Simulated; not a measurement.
# MgO2: the cost of one run

Computed with an electronic-structure code (DFT r2SCAN, scalar-relativistic, plane waves, PAW, unless a step's input says otherwise).

## Step 1: Starting point

It takes space group R-3m (No. 166, trigonal). The conventional cell has a = 3.210 Å, b = 3.210 Å, c = 10.482 Å, α = 90.00°, β = 90.00°, γ = 120.00°. Mg (site symmetry -3m) is surrounded by 6 O at 2.11 Å. O (site symmetry 3m) has 1 O at 1.49 Å and 3 Mg at 2.11 Å in its first shell of neighbours.

Coordinates:

```
Mg O
1.0
    -3.20952   -1.85302    3.49398
     3.20952   -1.85302    3.49398
     0.00000    3.70604    3.49398
Mg O
4 8
Direct
  0.00000 0.00000 0.00000
  0.50000 0.50000 0.00000
  0.50000 0.00000 0.50000
  0.00000 0.50000 0.50000
  0.42879 0.42879 0.42879
  0.92879 0.92879 0.42879
  0.92879 0.42879 0.92879
  0.42879 0.92879 0.92879
  0.57121 0.57121 0.57121
  0.07121 0.07121 0.57121
  0.07121 0.57121 0.07121
  0.57121 0.07121 0.07121
```

It goes back to an entry of the Materials Project, which need not be the stable form.

The cell is taken as given, not relaxed at this level.

## Step 2: The reference cell

The cell is repeated 4 times, 12 atoms in all. Reference values: F = -12254.8162 eV; pressure -5.44 GPa; largest force 0.215 eV/Å; gap on the mesh 2.95 eV. It was computed beforehand with the settings of the runs below.

## Step 3: Setting up rattled cells

All atoms are moved at random with no net shift, in some cells together with a random strain.

## Step 4: At rms move = 0.394 Å

input.yaml reads:

```yaml
crystal:
  lattice:
    - [-3.2513359261, -1.86377472, 3.4894818755]
    - [3.2140122424, -1.8257885881, 3.4753426419]
    - [0.0142351133, 3.737185603, 3.5076685617]
  atoms:
    - { symbol: Mg, position: [0.0522427377, -0.1018251806, -0.0065946643] }
    - { symbol: Mg, position: [0.4727894105, 0.5898067072, 0.0019450795] }
    - { symbol: Mg, position: [0.5815701788, -0.0439487281, 0.5085349494] }
    - { symbol: Mg, position: [0.0507225698, 0.4637518882, 0.4731925343] }
    - { symbol: O, position: [0.3701599601, 0.5126665171, 0.4244667444] }
    - { symbol: O, position: [0.8947046421, 1.0055672539, 0.4116674459] }
    - { symbol: O, position: [0.8930493648, 0.5101033209, 0.891181756] }
    - { symbol: O, position: [0.4316573735, 0.9635542928, 0.9413575663] }
    - { symbol: O, position: [0.5472773941, 0.4932863408, 0.5355287156] }
    - { symbol: O, position: [0.0544110073, 0.0425032131, 0.6100425918] }
    - { symbol: O, position: [0.0700260942, 0.5240967737, 0.1378626197] }
    - { symbol: O, position: [0.5813892671, 0.0404376011, 0.0708146613] }
basis:
  ecutwfc: 500
kpoints:
  mp_grid: { grid: [6, 6, 6] }
hamiltonian:
  xc: r2scan
scf:
  occupations: { method: gaussian, width: 0.05 }
output:
  forces: true
  stress: true
  eigenvalues: true
```

Run with:

```sh
$ dft run input.yaml --threads 2 --pin off --max-ram 5120MiB --backend cpu --events-out ev --progress --plain --runs-dir out
```

What time and memory should one allow on 2 threads of Intel Xeon 6975P-C (Granite Rapids), shared host?

About 35 s, with a peak of 1.1 GiB.
